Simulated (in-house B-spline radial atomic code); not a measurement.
# Np⁴⁶⁺: excited configurations

Wanted: excitation energies of Np⁴⁶⁺ as differences of total energies (ΔSCF).

Method: Dirac-Hartree-Fock, average of configuration, Fermi nucleus, basis-set limit. Code: in-house B-spline radial atomic code version 1.

### 1 The atom as given

* element: neptunium (Z = 93)
* charge: +46
* electrons: 47
* configuration: [Kr] 4d10 4f1
* Hamiltonian: Dirac-Coulomb
* nucleus: Fermi, rms radius 5.744 fm

Outer shells as boxes (Hund's rule):

[Kr] 4d10 4f1
```
[Kr] core
4d [↑↓][↑↓][↑↓][↑↓][↑↓]
4f [↑ ][  ][  ][  ][  ][  ][  ]
```

The boxes draw the filling by Hund's rule, which heavy ions in jj coupling don't follow; these runs average over all states of the configuration.

Settings, as recorded:

```ini
Z = 93
electrons = 47.0
configuration = [Kr] 4d10 4f1
hamiltonian = dirac
method = hf
spin_polarised = False
nucleus = fermi
rms_radius = 5.743554869145866
mass_number = 237
atomic_mass = 237.04817164
speed_of_light = 137.035999084
```

From the earlier run of the reference: total energy -27482.131668 hartree. Levels, eight at most:

```
orbital  occupation  energy (eV)  <r> (bohr)
  3d5/2           6     -5779.44      0.1370
  4s1/2           2     -3397.19      0.2977
  4p1/2           2     -3227.29      0.2939
  4p3/2           4     -2932.36      0.3216
  4d3/2           4     -2663.67      0.3111
  4d5/2           6     -2605.66      0.3191
  4f5/2    0.428571     -2307.78      0.2905
  4f7/2    0.571429     -2290.96      0.2939
```

### 2 [Kr] 4d10 8g1

The settings differ from step 1 so:

```diff
@@ -2,3 +2,3 @@
 electrons = 47.0
-configuration = [Kr] 4d10 4f1
+configuration = [Kr] 4d10 8g1
 hamiltonian = dirac
```

Results of the run (chosen fields of its result record, rounded):

```text
status: converged
scf [iteration, energy, orbital gradient]:
  - [1, -27298.4150706, 9.0]
  - [2, -27412.386969, 1.14]
  - [3, -27415.015403, 0.47]
  - [4, -27415.4713471, 0.195]
  - [5, -27415.5647904, 0.0328]
  - [6, -27415.5674279, 0.000407]
  - [7, -27415.5674282, 1.12e-05]
  - [8, -27415.5674282, 1.34e-07]
energy [hartree]: {"total": -27415.5674282, "kinetic": 34011.6488712, "nuclear": -67158.5319615, "coulomb": 6118.72679663, "exact_exchange": -387.411134531}
breit [hartree]: {"gaunt": 42.9612, "retardation": -4.479033, "frequency_dependence": -1.062342}
qed [hartree]: {"self_energy": 35.48535, "uehling": -8.996949, "wichmann_kroll": 0.4848704}
total_with_corrections [hartree]: -27351.1370609
orbitals [hartree, bohr; first row names the columns]:
  - ["name", "occ", "eps", "<r>"]
  - ["1s1/2", 2.0, -4472.7138, 0.01344]
  - ["2s1/2", 2.0, -910.61963, 0.055595]
  - ["2p1/2", 2.0, -880.22302, 0.045011]
  - ["2p3/2", 4.0, -731.67058, 0.055334]
  - ["3s1/2", 2.0, -292.174, 0.1437]
  - ["3p1/2", 2.0, -278.53085, 0.13497]
  - ["3p3/2", 4.0, -243.26693, 0.15275]
  - ["3d3/2", 4.0, -222.08254, 0.13165]
  - ["3d5/2", 6.0, -215.02351, 0.13687]
  - ["4s1/2", 2.0, -126.90849, 0.29661]
  - ["4p1/2", 2.0, -120.66958, 0.29265]
  - ["4p3/2", 4.0, -109.71652, 0.3201]
  - ["4d3/2", 4.0, -99.864094, 0.30931]
  - ["4d5/2", 6.0, -97.702951, 0.31715]
  - ["8g7/2", 0.44444, -17.823862, 1.7593]
  - ["8g9/2", 0.55556, -17.801834, 1.762]
sum_r [bohr^k]: {"-1": 722.2921, "1": 10.32551, "2": 5.936517}
energy_minus_base [hartree]: 66.5642402
energy_minus_base_with_corrections [hartree]: 66.5545357
```

Wall time 0.98 s (1 thread, shared host).

energy_minus_base is the energy less that of the reference run.

### 3 Configuration [Kr] 4d10 8p1

The settings differ from step 2 so:

```diff
@@ -2,3 +2,3 @@
 electrons = 47.0
-configuration = [Kr] 4d10 8g1
+configuration = [Kr] 4d10 8p1
 hamiltonian = dirac
```

Result record:

```text
status: converged
scf [iteration, energy, orbital gradient]:
  - [1, -27301.875291, 9.02]
  - [2, -27415.5296681, 1.14]
  - [3, -27418.236241, 0.469]
  - [4, -27418.7033047, 0.194]
  - [5, -27418.7982072, 0.0331]
  - [6, -27418.8009803, 0.000405]
  - [7, -27418.8009807, 1.01e-05]
  - [8, -27418.8009807, 8.09e-08]
energy [hartree]: {"total": -27418.8009807, "kinetic": 34016.1696554, "nuclear": -67167.6448237, "coulomb": 6120.13190525, "exact_exchange": -387.457717558}
breit [hartree]: {"gaunt": 42.97716, "retardation": -4.481642, "frequency_dependence": -1.062995}
qed [hartree]: {"self_energy": 35.48707, "uehling": -8.997082, "wichmann_kroll": 0.4848806}
total_with_corrections [hartree]: -27354.3563323
orbitals [hartree, bohr; first row names the columns]:
  - ["name", "occ", "eps", "<r>"]
  - ["1s1/2", 2.0, -4472.6249, 0.01344]
  - ["2s1/2", 2.0, -910.56128, 0.055596]
  - ["2p1/2", 2.0, -880.15954, 0.045012]
  - ["2p3/2", 4.0, -731.61315, 0.055335]
  - ["3s1/2", 2.0, -292.14826, 0.14371]
  - ["3p1/2", 2.0, -278.50344, 0.13498]
  - ["3p3/2", 4.0, -243.24372, 0.15276]
  - ["3d3/2", 4.0, -222.05271, 0.13166]
  - ["3d5/2", 6.0, -214.99513, 0.13688]
  - ["4s1/2", 2.0, -126.89794, 0.29661]
  - ["4p1/2", 2.0, -120.6591, 0.29264]
  - ["4p3/2", 4.0, -109.70561, 0.32009]
  - ["4d3/2", 4.0, -99.850788, 0.30931]
  - ["4d5/2", 6.0, -97.689679, 0.31715]
  - ["8p1/2", 0.33333, -21.590671, 1.616]
  - ["8p3/2", 0.66667, -20.772449, 1.6804]
sum_r [bohr^k]: {"-1": 722.3901, "1": 10.22368, "2": 5.494408}
energy_minus_base [hartree]: 63.3306877
energy_minus_base_with_corrections [hartree]: 63.3352643
```

It took 1.4 s on 1 thread, shared host.

### 4 Run with [Kr] 4d9 4f1 6p1

The settings differ from step 3 so:

```diff
@@ -2,3 +2,3 @@
 electrons = 47.0
-configuration = [Kr] 4d10 8p1
+configuration = [Kr] 4d9 4f1 6p1
 hamiltonian = dirac
```

Result record:

```text
status: converged
scf [iteration, energy, orbital gradient]:
  - [1, -27304.7260936, 10.2]
  - [2, -27421.9847261, 1.42]
  - [3, -27425.2491564, 0.571]
  - [4, -27425.7986233, 0.23]
  - [5, -27425.9056591, 0.0443]
  - [6, -27425.9093443, 0.000547]
  - [7, -27425.9093449, 1.13e-05]
  - [8, -27425.9093449, 9.44e-08]
energy [hartree]: {"total": -27425.9093449, "kinetic": 34022.6927032, "nuclear": -67212.8563291, "coulomb": 6148.65255898, "exact_exchange": -384.398277965}
breit [hartree]: {"gaunt": 42.93055, "retardation": -4.476672, "frequency_dependence": -1.063529}
qed [hartree]: {"self_energy": 35.48804, "uehling": -8.997618, "wichmann_kroll": 0.4849141}
total_with_corrections [hartree]: -27361.5064172
orbitals [hartree, bohr; first row names the columns]:
  - ["name", "occ", "eps", "<r>"]
  - ["1s1/2", 2.0, -4472.1578, 0.01344]
  - ["2s1/2", 2.0, -910.00788, 0.055589]
  - ["2p1/2", 2.0, -879.63747, 0.045005]
  - ["2p3/2", 4.0, -731.05544, 0.055325]
  - ["3s1/2", 2.0, -291.35141, 0.1437]
  - ["3p1/2", 2.0, -277.72605, 0.13495]
  - ["3p3/2", 4.0, -242.45465, 0.15274]
  - ["3d3/2", 4.0, -221.28338, 0.13181]
  - ["3d5/2", 6.0, -214.21778, 0.13705]
  - ["4s1/2", 2.0, -126.15389, 0.29685]
  - ["4p1/2", 2.0, -119.89106, 0.29289]
  - ["4p3/2", 4.0, -108.96891, 0.32044]
  - ["4d3/2", 3.6, -99.215331, 0.3095]
  - ["4d5/2", 5.4, -97.062684, 0.31733]
  - ["4f5/2", 0.42857, -86.171529, 0.28867]
  - ["4f7/2", 0.57143, -85.545147, 0.29204]
  - ["6p1/2", 0.33333, -41.779208, 0.82935]
  - ["6p3/2", 0.66667, -39.591157, 0.87612]
sum_r [bohr^k]: {"-1": 722.8762, "1": 9.40734, "2": 3.238676}
energy_minus_base [hartree]: 56.2223235
energy_minus_base_with_corrections [hartree]: 56.1851794
```

Wall time 1.1 s (1 thread, shared host).

### 5 [Kr] 4d9 4f1 8s1

The settings differ from step 4 so:

```diff
@@ -2,3 +2,3 @@
 electrons = 47.0
-configuration = [Kr] 4d9 4f1 6p1
+configuration = [Kr] 4d9 4f1 8s1
 hamiltonian = dirac
```

Result record:

```text
status: converged
scf [iteration, energy, orbital gradient]:
  - [1, -27285.9968715, 10.2]
  - [2, -27404.0042581, 1.42]
  - [3, -27407.105555, 0.574]
  - [4, -27407.632952, 0.232]
  - [5, -27407.7374265, 0.0437]
  - [6, -27407.7408078, 0.000546]
  - [7, -27407.7408083, 1.26e-05]
  - [8, -27407.7408083, 1.43e-07]
energy [hartree]: {"total": -27407.7408083, "kinetic": 34004.1374612, "nuclear": -67148.3604149, "coulomb": 6120.6664232, "exact_exchange": -384.184277783}
breit [hartree]: {"gaunt": 42.9018, "retardation": -4.471575, "frequency_dependence": -1.061691}
qed [hartree]: {"self_energy": 35.4956, "uehling": -9.000329, "wichmann_kroll": 0.4850424}
total_with_corrections [hartree]: -27343.3547273
orbitals [hartree, bohr; first row names the columns]:
  - ["name", "occ", "eps", "<r>"]
  - ["1s1/2", 2.0, -4472.8729, 0.01344]
  - ["2s1/2", 2.0, -910.67814, 0.055588]
  - ["2p1/2", 2.0, -880.31067, 0.045004]
  - ["2p3/2", 4.0, -731.71957, 0.055323]
  - ["3s1/2", 2.0, -291.97015, 0.14368]
  - ["3p1/2", 2.0, -278.34216, 0.13495]
  - ["3p3/2", 4.0, -243.0633, 0.15273]
  - ["3d3/2", 4.0, -221.90423, 0.1318]
  - ["3d5/2", 6.0, -214.83623, 0.13703]
  - ["4s1/2", 2.0, -126.71133, 0.29674]
  - ["4p1/2", 2.0, -120.44344, 0.2928]
  - ["4p3/2", 4.0, -109.51174, 0.32033]
  - ["4d3/2", 3.6, -99.767041, 0.30933]
  - ["4d5/2", 5.4, -97.611676, 0.31715]
  - ["4f5/2", 0.42857, -86.731851, 0.28846]
  - ["4f7/2", 0.57143, -86.10436, 0.29183]
  - ["8s1/2", 1.0, -22.150658, 1.5948]
sum_r [bohr^k]: {"-1": 722.1828, "1": 10.13872, "2": 5.240658}
energy_minus_base [hartree]: 74.3908601
energy_minus_base_with_corrections [hartree]: 74.3368694
```

Run time: 1.1 s. Hardware: 1 thread, shared host.

Radial density 4πr²n(r) and radial functions P(r) = rR(r):

```
r (bohr)      4πr²n    4d5/2   4f7/2    8s1/2
 0.00151      40.58   0.0001  0.0000   0.1098
 0.00232      65.76   0.0004  0.0000   0.1362
 0.00358      98.52   0.0015  0.0000   0.1587
 0.00551      130.2   0.0050  0.0000   0.1647
 0.00850      145.0   0.0161  0.0002   0.1337
  0.0131      134.6   0.0496  0.0012   0.0429
  0.0202      128.9   0.1422  0.0058  -0.1070
  0.0311      163.8   0.3621  0.0251  -0.2369
  0.0479      176.0   0.7719  0.0982  -0.1704
  0.0739      145.4   1.2252  0.3274   0.1667
   0.114      169.9   1.0587  0.8655   0.3125
   0.175      97.02  -0.3686  1.6428  -0.2284
   0.270      82.83  -1.9285  1.9828  -0.2521
   0.417      37.75  -1.4949  1.2218   0.5363
   0.642      1.701  -0.3170  0.2769  -0.5858
   0.990     0.4022  -0.0114  0.0130   0.6330
    1.52     0.5185   0.0000  0.0001  -0.7200
    2.35     0.2001   0.0000  0.0000  -0.4472
    3.62  2.036e-05   0.0000  0.0000  -0.0045
    5.58  8.041e-09   0.0000  0.0000  -0.0001
```

On the record's full grid the radial density has clear maxima near r = 0.0085, 0.039, 0.11, 0.27, 0.99, 1.9 bohr.

X-ray form factor of the spherical density:

```
sinθ/λ (1/Å)  f (electrons)
           0         47.000
         0.1         46.630
         0.2         45.691
         0.3         44.511
         0.4         43.268
         0.6         40.326
         0.8         36.570
           1         32.641
         1.4         25.383
         1.8         20.096
         2.5         15.002
           4          9.098
           6          5.212
```

### 6 Configuration [Kr] 4d10 7s1

The settings differ from step 5 so:

```diff
@@ -2,3 +2,3 @@
 electrons = 47.0
-configuration = [Kr] 4d9 4f1 8s1
+configuration = [Kr] 4d10 7s1
 hamiltonian = dirac
```

Result record:

```text
status: converged
scf [iteration, energy, orbital gradient]:
  - [1, -27311.0955063, 8.99]
  - [2, -27424.6513081, 1.14]
  - [3, -27427.3011642, 0.469]
  - [4, -27427.7598745, 0.194]
  - [5, -27427.8535752, 0.0329]
  - [6, -27427.8562552, 0.000394]
  - [7, -27427.8562555, 1.09e-05]
  - [8, -27427.8562555, 1.27e-07]
energy [hartree]: {"total": -27427.8562555, "kinetic": 34028.5209631, "nuclear": -67201.8282727, "coulomb": 6132.99762609, "exact_exchange": -387.546571937}
breit [hartree]: {"gaunt": 42.98155, "retardation": -4.481804, "frequency_dependence": -1.062001}
qed [hartree]: {"self_energy": 35.50376, "uehling": -9.001676, "wichmann_kroll": 0.4851098}
total_with_corrections [hartree]: -27363.3940359
orbitals [hartree, bohr; first row names the columns]:
  - ["name", "occ", "eps", "<r>"]
  - ["1s1/2", 2.0, -4472.3179, 0.01344]
  - ["2s1/2", 2.0, -910.27221, 0.055596]
  - ["2p1/2", 2.0, -879.86115, 0.045012]
  - ["2p3/2", 4.0, -731.31716, 0.055335]
  - ["3s1/2", 2.0, -291.87198, 0.14371]
  - ["3p1/2", 2.0, -278.21853, 0.13498]
  - ["3p3/2", 4.0, -242.96122, 0.15276]
  - ["3d3/2", 4.0, -221.76774, 0.13167]
  - ["3d5/2", 6.0, -214.71083, 0.13688]
  - ["4s1/2", 2.0, -126.6418, 0.29661]
  - ["4p1/2", 2.0, -120.39444, 0.29268]
  - ["4p3/2", 4.0, -109.4445, 0.32015]
  - ["4d3/2", 4.0, -99.588166, 0.30937]
  - ["4d5/2", 6.0, -97.428038, 0.31721]
  - ["7s1/2", 1.0, -30.100788, 1.1753]
sum_r [bohr^k]: {"-1": 722.7577, "1": 9.741065, "2": 3.963197}
energy_minus_base [hartree]: 54.2754129
energy_minus_base_with_corrections [hartree]: 54.2975607
```

Wall time 0.71 s (1 thread, shared host).

### 7 Energies above the reference

| net move | configuration | energy above the reference (eV) | with Breit, QED, recoil (eV) | largest <r> (bohr) |
| --- | --- | --- | --- | --- |
| 4f → 7s | [Kr] 4d10 7s1 | 1476.91 | 1477.51 | 1.18 |
| 4d → 6p | [Kr] 4d9 4f1 6p1 | 1529.89 | 1528.88 | 0.876 |
| 4f → 8p | [Kr] 4d10 8p1 | 1723.32 | 1723.44 | 1.68 |
| 4f → 8g | [Kr] 4d10 8g1 | 1811.31 | 1811.04 | 1.76 |
| 4d → 8s | [Kr] 4d9 4f1 8s1 | 2024.28 | 2022.81 | 1.59 |

Quantum defects of the promoted electron, δ = n − ζ/√(−2ε) with ζ = 47 and ε its orbital energy in hartree:

| promotion | δ |
| --- | --- |
| 4f → 7s | 0.942 |
| 4d → 6p | 0.766 |
| 4f → 8p | 0.756 |
| 4f → 8g | 0.125 |
| 4d → 8s | 0.939 |

What this shows: The lowest of them is 4f → 7s at 1476.91 eV and the highest 4d → 8s at 2024.28 eV. Of those tabulated, the defect is largest for 7s (0.94) and least for 8g (0.13). These are averages over configurations, without correlation, not spectroscopic levels.
